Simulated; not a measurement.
# H3O3STa: one molecule under many settings

Aim: run H3O3STa under a spread of inputs, and see what each costs and gives.

The runs use an electronic-structure code, Gaussian basis; the settings change from run to run.

### 1 The geometry

The geometry comes from an earlier relaxation with PBE0-D4 in a triple-zeta def2 set; it is a stationary point, not always the lowest conformer. Ta takes a core potential in def2 sets; no spin-orbit term is included.

8 atoms, charge 0, spin multiplicity 1.

Atoms are counted from 1 here; the program's logs count them from 0.

Bond lengths: O1–Ta2 1.894 Å, O1–H6 0.957 Å, Ta2–O3 1.894 Å, Ta2–O4 1.894 Å, Ta2–S5 2.168 Å, O3–H7 0.958 Å, O4–H8 0.958 Å. Angles: Ta2–O1–H6 130.8°, O1–Ta2–O3 108.7°, O1–Ta2–O4 108.7°, O1–Ta2–S5 110.2°, O3–Ta2–O4 108.7°, O3–Ta2–S5 110.2°, O4–Ta2–S5 110.2°, Ta2–O3–H7 130.8°, Ta2–O4–H8 130.8°.

### 2 B2GP-PLYP/def2-SVP

This run has multiplicity 3, the search for lower states set to off.

File in.yaml:

```yaml
crystal:
  periodic: [false, false, false]
  atoms:
    - {symbol: O, position_ang: [-1.030226, 1.549338, 0.140726]}
    - {symbol: Ta, position_ang: [0.042829, -0.000847, -0.039500]}
    - {symbol: O, position_ang: [0.883948, -0.354571, 1.620183]}
    - {symbol: O, position_ang: [-1.074039, -1.465806, -0.479619]}
    - {symbol: S, position_ang: [1.533010, 0.295435, -1.585915]}
    - {symbol: H, position_ang: [-1.005503, 2.385571, -0.324986]}
    - {symbol: H, position_ang: [1.811149, -0.415845, 1.851164]}
    - {symbol: H, position_ang: [-1.069069, -2.050376, -1.237954]}
basis:
  gaussian: {orbitals: def2-SVP}
magnetization: {spin_polarized: true, initial_magnetization: 2}
hamiltonian: {xc: {name: B2GP-PLYP}}
scf: {lower_state_search: off}
output: {forces: true}
```

Run with:

```console
$ dft run in.yaml --threads 4 --pin off --events-out ev --progress --plain --max-ram 10444MiB
```

What it wrote:

```text
Functional definition: B2GP-PLYP
  name "B2GP-PLYP"
  cite "Karton, Tarnopolsky, Lamère, Schatz & Martin, J. Phys. Chem. A 112, 12868 (2008) doi:10.1021/jp801805p"
  cite "Becke, Phys. Rev. A 38, 3098 (1988) doi:10.1103/PhysRevA.38.3098"
  cite "Lee, Yang & Parr, Phys. Rev. B 37, 785 (1988) doi:10.1103/PhysRevB.37.785"
  parameter a = 0.65
  parameter c = 0.36
  exchange = (1 - a)*b88_x + a*exact_x
  correlation = (1 - c)*lyp_c + c*(mp2_os + mp2_ss)
these checks for a lower state are left out or cut short: starts, cluster_reference, orbital_swaps, neighbouring_geometries, increment
1018 factors; integrals over basis functions are off by at most 9.1e-4 eV
mean field evaluation 1: about -18530.6728 eV, gradient 5.2e1 eV
mean field evaluation 2: about -18530.6783 eV, gradient 5.2e1 eV
mean field evaluation 4: about -18540.8265 eV, gradient 5.6e0 eV
mean field evaluation 8: about -18541.3985 eV, gradient 1.4e0 eV
mean field evaluation 16: about -18543.0351 eV, gradient 4.9e-2 eV
mean field evaluation 32: about -18543.0353 eV, gradient 7.8e-4 eV
mean field -18543.03527228 eV, -681.4439773355 hartree, gradient 4.7e-10 eV, S^2 2.006850; 0 other end points of the search recorded, 0 dependent functions left out
8 core orbitals not correlated: weight in the atoms' cores, before any rotation towards them, 1.000 or more for the frozen orbitals, at most 0.000 for the correlated occupied ones
reference -18543.03541068 eV, -681.4439824216 hartree; 21, 19 occupied and 78, 80 virtual orbitals, 1018 factors
second order -29.37307944 eV of doubles, -0.00000000 eV of singles
the calculation of the forces begins
Total energy: -18553.60971928 eV, -681.8325810951 hartree
Atom 0 at    -1.030226     1.549338     0.140726 Å, force    -0.471489     1.040758    -0.107833 eV/Å
Atom 1 at     0.042829    -0.000847    -0.039500 Å, force    -4.341408    -1.510560     4.899276 eV/Å
Atom 2 at     0.883948    -0.354571     1.620183 Å, force     0.876668    -0.183946     0.561732 eV/Å
Atom 3 at    -1.074039    -1.465806    -0.479619 Å, force    -0.247814    -0.823198    -0.620513 eV/Å
Atom 4 at     1.533010     0.295435    -1.585915 Å, force     4.493971     0.905152    -4.669790 eV/Å
Atom 5 at    -1.005503     2.385571    -0.324986 Å, force    -0.149221     0.492100    -0.145320 eV/Å
Atom 6 at     1.811149    -0.415845     1.851164 Å, force     0.186294     0.187160     0.332322 eV/Å
Atom 7 at    -1.069069    -2.050376    -1.237954 Å, force    -0.347002    -0.107466    -0.249874 eV/Å
Dipole moment:     0.313082     0.033599    -0.308131 e Å
Checks for a lower state left out: starts, cluster_reference, orbital_swaps, neighbouring_geometries, increment
```

It took 17 s on 4 threads of AMD EPYC 9R45, shared host.

Largest force 6.718 eV/Å, dipole 2.12 D, ⟨S²⟩ 2.007.

### 3 PBEsol/def2-SVP

Set apart from the defaults: atoms shaken by 0.08 Å, finite nuclei.

File in.yaml:

```yaml
crystal:
  periodic: [false, false, false]
  atoms:
    - {symbol: O, position_ang: [-1.021026, 1.489138, 0.049128]}
    - {symbol: Ta, position_ang: [0.092759, -0.010855, -0.110862]}
    - {symbol: O, position_ang: [0.873574, -0.373011, 1.625323]}
    - {symbol: O, position_ang: [-1.071083, -1.460174, -0.424635]}
    - {symbol: S, position_ang: [1.460447, 0.310734, -1.569123]}
    - {symbol: H, position_ang: [-0.942779, 2.453389, -0.477258]}
    - {symbol: H, position_ang: [1.760589, -0.327482, 1.985426]}
    - {symbol: H, position_ang: [-1.107183, -1.997152, -1.205763]}
basis:
  gaussian: {orbitals: def2-SVP, nuclear_model: gaussian}
hamiltonian: {xc: {name: PBEsol}}
output: {forces: true}
```

The command is unchanged.

What it wrote:

```text
Functional definition: PBEsol
  name "PBEsol"
  cite "Perdew et al., Phys. Rev. Lett. 100, 136406 (2008) doi:10.1103/PhysRevLett.100.136406"
  cite "Perdew, Burke & Ernzerhof, Phys. Rev. Lett. 77, 3865 (1996) doi:10.1103/PhysRevLett.77.3865"
  parent pbesol
  exchange = pbesol_x
  correlation = pbesol_c
1112 factors; their error is unknown
mean field evaluation 1: about -18509.4604 eV, gradient 9.1e1 eV
mean field evaluation 2: about -18354.4377 eV, gradient 2.7e2 eV
mean field evaluation 4: about -18523.6806 eV, gradient 1.7e1 eV
mean field evaluation 8: about -18524.2966 eV, gradient 5.1e-1 eV
mean field evaluation 16: about -18524.2459 eV, gradient 2.8e-4 eV
mean field -18524.24593016 eV, -680.7534817483 hartree, gradient 5.2e-5 eV, S^2 0.000000; 0 other end points of the search recorded, 0 dependent functions left out
the calculation of the forces begins
reference -18524.24599242 eV, -680.7534840365 hartree; 28, 28 occupied and 79, 79 virtual orbitals, 1112 factors
Total energy: -18524.24599242 eV, -680.7534840365 hartree
Atom 0 at    -1.021026     1.489138     0.049128 Å, force    -0.149471     4.509846    -1.994791 eV/Å
Atom 1 at     0.092759    -0.010855    -0.110862 Å, force    -3.401660    -1.198305     5.929255 eV/Å
Atom 2 at     0.873574    -0.373011     1.625323 Å, force    -0.758869     0.210099    -0.961716 eV/Å
Atom 3 at    -1.071083    -1.460174    -0.424635 Å, force    -0.147228     0.183104     0.489234 eV/Å
Atom 4 at     1.460447     0.310734    -1.569123 Å, force     4.215976     0.832174    -4.548147 eV/Å
Atom 5 at    -0.942779     2.453389    -0.477258 Å, force    -0.307278    -3.617720     1.977401 eV/Å
Atom 6 at     1.760589    -0.327482     1.985426 Å, force     0.731577     0.027611     0.244296 eV/Å
Atom 7 at    -1.107183    -1.997152    -1.205763 Å, force    -0.183047    -0.946810    -1.135532 eV/Å
Dipole moment:    -0.006692     0.118317    -0.044999 e Å
```

It took 0.6 s on 4 threads of AMD EPYC 9R45, shared host.

Largest force 6.940 eV/Å, dipole 0.61 D.

### 4 PBE0-DH/def2-SVP

File in.yaml:

```yaml
crystal:
  periodic: [false, false, false]
  atoms:
    - {symbol: O, position_ang: [-1.030226, 1.549338, 0.140726]}
    - {symbol: Ta, position_ang: [0.042829, -0.000847, -0.039500]}
    - {symbol: O, position_ang: [0.883948, -0.354571, 1.620183]}
    - {symbol: O, position_ang: [-1.074039, -1.465806, -0.479619]}
    - {symbol: S, position_ang: [1.533010, 0.295435, -1.585915]}
    - {symbol: H, position_ang: [-1.005503, 2.385571, -0.324986]}
    - {symbol: H, position_ang: [1.811149, -0.415845, 1.851164]}
    - {symbol: H, position_ang: [-1.069069, -2.050376, -1.237954]}
basis:
  gaussian: {orbitals: def2-SVP}
hamiltonian: {xc: {name: PBE0-DH}}
```

Same command.

What it wrote:

```text
Functional definition: PBE0-DH
  name "PBE0-DH"
  cite "Brémond & Adamo, J. Chem. Phys. 135, 024106 (2011) doi:10.1063/1.3604569"
  cite "Perdew, Burke & Ernzerhof, Phys. Rev. Lett. 77, 3865 (1996) doi:10.1103/PhysRevLett.77.3865"
  parameter a = 1/2
  parameter c = 1/8
  exchange = (1 - a)*pbe_x + a*exact_x
  correlation = (1 - c)*pbe_c + c*(mp2_os + mp2_ss)
1018 factors; integrals over basis functions are off by at most 9.1e-4 eV
mean field evaluation 1: about -18546.7494 eV, gradient 7.4e1 eV
mean field evaluation 2: about -18546.9783 eV, gradient 7.4e1 eV
mean field evaluation 4: about -18556.3390 eV, gradient 1.6e1 eV
mean field evaluation 8: about -18557.0222 eV, gradient 1.6e0 eV
mean field evaluation 16: about -18557.0293 eV, gradient 3.1e-4 eV
mean field -18557.02930072 eV, -681.9582483951 hartree, gradient 2.8e-6 eV, S^2 0.000000; 0 other end points of the search recorded, 0 dependent functions left out
8 core orbitals not correlated: weight in the atoms' cores, before any rotation towards them, 1.000 or more for the frozen orbitals, at most 0.000 for the correlated occupied ones
reference -18557.02933240 eV, -681.9582495593 hartree; 20, 20 occupied and 79, 79 virtual orbitals, 1018 factors
second order -33.94748606 eV of doubles, -0.00000000 eV of singles
Total energy: -18561.27276815 eV, -682.1141929471 hartree
```

Run time: 1.1 s. Hardware: 4 threads of AMD EPYC 9R45, shared host.

### 5 r2SCANh/def2-TZVP

This run has charge +1, multiplicity 2, D4 dispersion.

in.yaml: that of step 4 with these lines changed.

```diff
@@ -12,3 +12,5 @@
 basis:
-  gaussian: {orbitals: def2-SVP}
-hamiltonian: {xc: {name: PBE0-DH}}
+  gaussian: {orbitals: def2-TZVP}
+total_charge: 1
+magnetization: {spin_polarized: true, initial_magnetization: 1}
+hamiltonian: {xc: {name: r2SCANh}, dispersion: d4}
```

Same command.

What it wrote:

```text
Functional definition: r2SCANh
  name "r2SCANh"
  cite "Bursch, Neugebauer, Ehlert & Grimme, J. Chem. Phys. 156, 134105 (2022) doi:10.1063/5.0086040"
  cite "Furness, Kaplan, Ning, Perdew & Sun, J. Phys. Chem. Lett. 11, 8208 (2020) doi:10.1021/acs.jpclett.0c02405"
  cite "Furness, Kaplan, Ning, Perdew & Sun, J. Phys. Chem. Lett. 11, 9248 (2020) doi:10.1021/acs.jpclett.0c03077"
  parent r2scan
  parameter a = 0.1
  parameter k0 = 0.174
  parameter k1 = 0.065
  parameter a1 = 4.9479
  exchange = (1 - a)*r2scan_x(k0 = k0, k1 = k1, a1 = a1) + a*exact_x
  correlation = r2scan_c
1183 factors; their error is unknown
mean field evaluation 1: about -18546.3498 eV, gradient 9.1e1 eV
mean field evaluation 2: about -18251.2309 eV, gradient 2.4e2 eV
mean field evaluation 4: about -18571.9534 eV, gradient 1.6e1 eV
mean field evaluation 8: about -18573.3590 eV, gradient 2.9e-1 eV
mean field evaluation 16: about -18573.3638 eV, gradient 3.9e-3 eV
mean field evaluation 32: about -18573.3638 eV, gradient 1.3e-3 eV
mean field evaluation 64: about -18572.9157 eV, gradient 6.8e0 eV
mean field evaluation 96: about -18573.3638 eV, gradient 6.9e-4 eV
mean field -18573.36385230 eV, -682.5585320939 hartree, gradient 1.6e-6 eV, S^2 0.757168; 5 other end points of the search recorded, 0 dependent functions left out
reference -18573.36386496 eV, -682.5585325592 hartree; 28, 27 occupied and 160, 161 virtual orbitals, 1183 factors
Total energy: -18573.40863268 eV, -682.5601777425 hartree
```

It took 81 s on 4 threads of AMD EPYC 9R45, shared host; peak memory 0.94 GiB.

⟨S²⟩ 0.757.

### 6 SPW92/def2-mTZVPP

Set apart from the defaults: density fitting with def2-universal-jkfit, finite nuclei, high accuracy.

in.yaml: that of step 5 with these lines changed.

```diff
@@ -12,5 +12,4 @@
 basis:
-  gaussian: {orbitals: def2-TZVP}
-total_charge: 1
-magnetization: {spin_polarized: true, initial_magnetization: 1}
-hamiltonian: {xc: {name: r2SCANh}, dispersion: d4}
+  gaussian: {orbitals: def2-mTZVPP, fitting: {mean_field: def2-universal-jkfit}, nuclear_model: gaussian}
+hamiltonian: {xc: {name: SPW92}}
+accuracy: high
```

Launched as before.

What it wrote:

```text
Functional definition: SPW92
  name "SPW92"
  cite "Dirac, Proc. Camb. Phil. Soc. 26, 376 (1930) doi:10.1017/S0305004100016108"
  cite "Slater, Phys. Rev. 81, 385 (1951) doi:10.1103/PhysRev.81.385"
  cite "Perdew & Wang, Phys. Rev. B 45, 13244 (1992) doi:10.1103/PhysRevB.45.13244"
  exchange = slater_x
  correlation = pw_c
640 factors; integrals over basis functions are off by at most 8.8e-1 eV
mean field evaluation 1: about -18484.1433 eV, gradient 1.1e2 eV
mean field evaluation 2: about -18296.9446 eV, gradient 3.0e2 eV
mean field evaluation 4: about -18501.4990 eV, gradient 1.7e1 eV
mean field evaluation 8: about -18502.1656 eV, gradient 5.3e-1 eV
mean field evaluation 16: about -18502.1651 eV, gradient 1.6e-4 eV
mean field -18502.16509320 eV, -679.9420259572 hartree, gradient 8.9e-8 eV, S^2 0.000000; 0 other end points of the search recorded, 0 dependent functions left out
reference -18502.16509661 eV, -679.9420260825 hartree; 28, 28 occupied and 122, 122 virtual orbitals, 640 factors
Total energy: -18502.16509661 eV, -679.9420260825 hartree
```

Wall time 0.7 s (4 threads of AMD EPYC 9R45, shared host).

### 7 PBE-QIDH/def2-mTZVPP

This run has a point charge of 2.00 e beside it.

in.yaml: that of step 6 with these lines changed.

```diff
@@ -12,4 +12,4 @@
 basis:
-  gaussian: {orbitals: def2-mTZVPP, fitting: {mean_field: def2-universal-jkfit}, nuclear_model: gaussian}
-hamiltonian: {xc: {name: SPW92}}
-accuracy: high
+  gaussian: {orbitals: def2-mTZVPP, point_charges: [{charge: 2.00, position_ang: [4.433, 0.548, -0.253]}]}
+hamiltonian: {xc: {name: PBE-QIDH}}
+output: {forces: true}
```

The command is unchanged.

What it wrote:

```text
Functional definition: PBE-QIDH
  name "PBE-QIDH"
  cite "Brémond, Sancho-García, Pérez-Jiménez & Adamo, J. Chem. Phys. 141, 031101 (2014) doi:10.1063/1.4890314"
  cite "Perdew, Burke & Ernzerhof, Phys. Rev. Lett. 77, 3865 (1996) doi:10.1103/PhysRevLett.77.3865"
  parameter a = 3^(-1/3)
  parameter c = 1/3
  exchange = (1 - a)*pbe_x + a*exact_x
  correlation = (1 - c)*pbe_c + c*(mp2_os + mp2_ss)
1471 factors; integrals over basis functions are off by at most 9.4e-4 eV
mean field evaluation 1: about -18548.8737 eV, gradient 7.1e1 eV
mean field evaluation 2: about -18548.8860 eV, gradient 7.2e1 eV
mean field evaluation 4: about -18557.8948 eV, gradient 9.5e0 eV
mean field evaluation 8: about -18558.1114 eV, gradient 1.1e0 eV
mean field evaluation 16: about -18558.1147 eV, gradient 7.6e-4 eV
mean field -18558.11468137 eV, -681.9981353986 hartree, gradient 7.5e-6 eV, S^2 0.000000; 0 other end points of the search recorded, 0 dependent functions left out
8 core orbitals not correlated: weight in the atoms' cores, before any rotation towards them, 1.000 or more for the frozen orbitals, at most 0.000 for the correlated occupied ones
reference -18558.11469646 eV, -681.9981359530 hartree; 20, 20 occupied and 122, 122 virtual orbitals, 1471 factors
second order -33.82072734 eV of doubles, -0.00000000 eV of singles
the calculation of the forces begins
Total energy: -18569.38827224 eV, -682.4124322214 hartree
Atom 0 at    -1.030226     1.549338     0.140726 Å, force     0.756019    -0.882756    -0.085853 eV/Å
Atom 1 at     0.042829    -0.000847    -0.039500 Å, force    -2.752265    -0.394125     1.548246 eV/Å
Atom 2 at     0.883948    -0.354571     1.620183 Å, force     0.484572     0.148721    -0.149848 eV/Å
Atom 3 at    -1.074039    -1.465806    -0.479619 Å, force     0.833100     0.969217     0.260293 eV/Å
Atom 4 at     1.533010     0.295435    -1.585915 Å, force     3.899824     0.514951    -0.578655 eV/Å
Atom 5 at    -1.005503     2.385571    -0.324986 Å, force    -0.215841     0.237097    -0.025218 eV/Å
Atom 6 at     1.811149    -0.415845     1.851164 Å, force    -0.558110    -0.207064     0.399585 eV/Å
Atom 7 at    -1.069069    -2.050376    -1.237954 Å, force    -0.205415    -0.253524    -0.133840 eV/Å
Dipole moment:    -1.435386    -0.181876     0.171355 e Å
```

Wall time 3.8 s (4 threads of AMD EPYC 9R45, shared host); peak memory 0.57 GiB.

Largest force 3.976 eV/Å, dipole 7.00 D.

### 8 wB97M-V/def2-mTZVPP

Options: coordinates scaled by 1.25.

File in.yaml:

```yaml
crystal:
  periodic: [false, false, false]
  atoms:
    - {symbol: O, position_ang: [-1.287782, 1.936673, 0.175907]}
    - {symbol: Ta, position_ang: [0.053536, -0.001058, -0.049374]}
    - {symbol: O, position_ang: [1.104935, -0.443214, 2.025229]}
    - {symbol: O, position_ang: [-1.342549, -1.832258, -0.599524]}
    - {symbol: S, position_ang: [1.916263, 0.369294, -1.982394]}
    - {symbol: H, position_ang: [-1.256879, 2.981964, -0.406232]}
    - {symbol: H, position_ang: [2.263937, -0.519806, 2.313955]}
    - {symbol: H, position_ang: [-1.336336, -2.562970, -1.547442]}
basis:
  gaussian: {orbitals: def2-mTZVPP}
hamiltonian: {xc: {name: wB97M-V}}
output: {forces: true}
```

The command is unchanged.

What it wrote:

```text
Functional definition: wB97M-V
  name "wB97M-V"
  cite "Mardirossian & Head-Gordon, J. Chem. Phys. 144, 214110 (2016) doi:10.1063/1.4952647"
  cite "Becke, J. Chem. Phys. 107, 8554 (1997) doi:10.1063/1.475007"
  cite "Vydrov & Van Voorhis, J. Chem. Phys. 133, 244103 (2010) doi:10.1063/1.3521275"
  # Of w^i u^j: cxij and so on, Table III.
  parameter omega = 0.3/bohr
  parameter cx = 0.15
  parameter cx01 = 1.007
  parameter cx10 = 0.259
  parameter css00 = 0.443
  parameter css04 = -1.437
  parameter css10 = -4.535
  parameter css20 = -3.390
  parameter css43 = 4.278
  parameter cos00 = 1.000
  parameter cos10 = 1.358
  parameter cos20 = 2.924
  parameter cos21 = -8.812
  parameter cos60 = -1.390
  parameter cos61 = 9.142
  parameter b = 6.0
  parameter c = 0.01
  gx(w, u) = 1 - cx + cx01*u + cx10*w
  gss(w, u) = css00 + css04*u^4 + css10*w + css20*w^2 + css43*w^4*u^3
  gos(w, u) = cos00 + cos10*w + (cos20 + cos21*u)*w^2 + (cos60 + cos61*u)*w^6
  exchange = spin_sum(e_x_unif_sr(omega)*gx(b97_w, b97_u_x)) + cx*exact_x_sr(omega) + exact_x_lr(omega)
  correlation = spin_sum(e_c_pw_mod_same_spin*gss(b97_w, b97_u_same))
      + integral(e_c_pw_mod_opposite_spin*gos(b97_w_opposite, b97_u_opposite)) + vv10(b, c)
1237 factors; their error is unknown
371 factors; integrals over basis functions are off by at most 1.3e-5 eV
mean field evaluation 1: about -18545.5264 eV, gradient 9.9e1 eV
mean field evaluation 2: about -18227.0531 eV, gradient 3.8e2 eV
mean field evaluation 4: about -18562.0994 eV, gradient 5.7e1 eV
mean field evaluation 8: about -18570.2396 eV, gradient 1.7e-1 eV
mean field evaluation 16: about -18570.2890 eV, gradient 3.7e-3 eV
mean field -18570.28904281 eV, -682.4455349292 hartree, gradient 4.1e-5 eV, S^2 0.000000; 0 other end points of the search recorded, 0 dependent functions left out
the calculation of the forces begins
reference -18570.28908647 eV, -682.4455365338 hartree; 28, 28 occupied and 122, 122 virtual orbitals, 1237 factors
Total energy: -18570.28908647 eV, -682.4455365338 hartree
Atom 0 at    -1.287782     1.936673     0.175907 Å, force     2.520257     0.738638    -2.741569 eV/Å
Atom 1 at     0.053536    -0.001058    -0.049374 Å, force     1.500491     0.298435    -1.557132 eV/Å
Atom 2 at     1.104935    -0.443214     2.025229 Å, force     2.779971     0.482172    -2.546342 eV/Å
Atom 3 at    -1.342549    -1.832258    -0.599524 Å, force     2.519682     0.334837    -2.827471 eV/Å
Atom 4 at     1.916263     0.369294    -1.982394 Å, force    -4.592849    -0.913241     4.766200 eV/Å
Atom 5 at    -1.256879     2.981964    -0.406232 Å, force     0.351218    -5.374491     2.517388 eV/Å
Atom 6 at     2.263937    -0.519806     2.313955 Å, force    -5.559364     0.503160    -2.045241 eV/Å
Atom 7 at    -1.336336    -2.562970    -1.547442 Å, force     0.480594     3.930491     4.434166 eV/Å
Dipole moment:     0.061645     0.012479    -0.064026 e Å
```

It took 4 s on 4 threads of AMD EPYC 9R45, shared host; peak memory 0.55 GiB.

Largest force 6.682 eV/Å, dipole 0.43 D.

(Continued in part 2 of 2.)
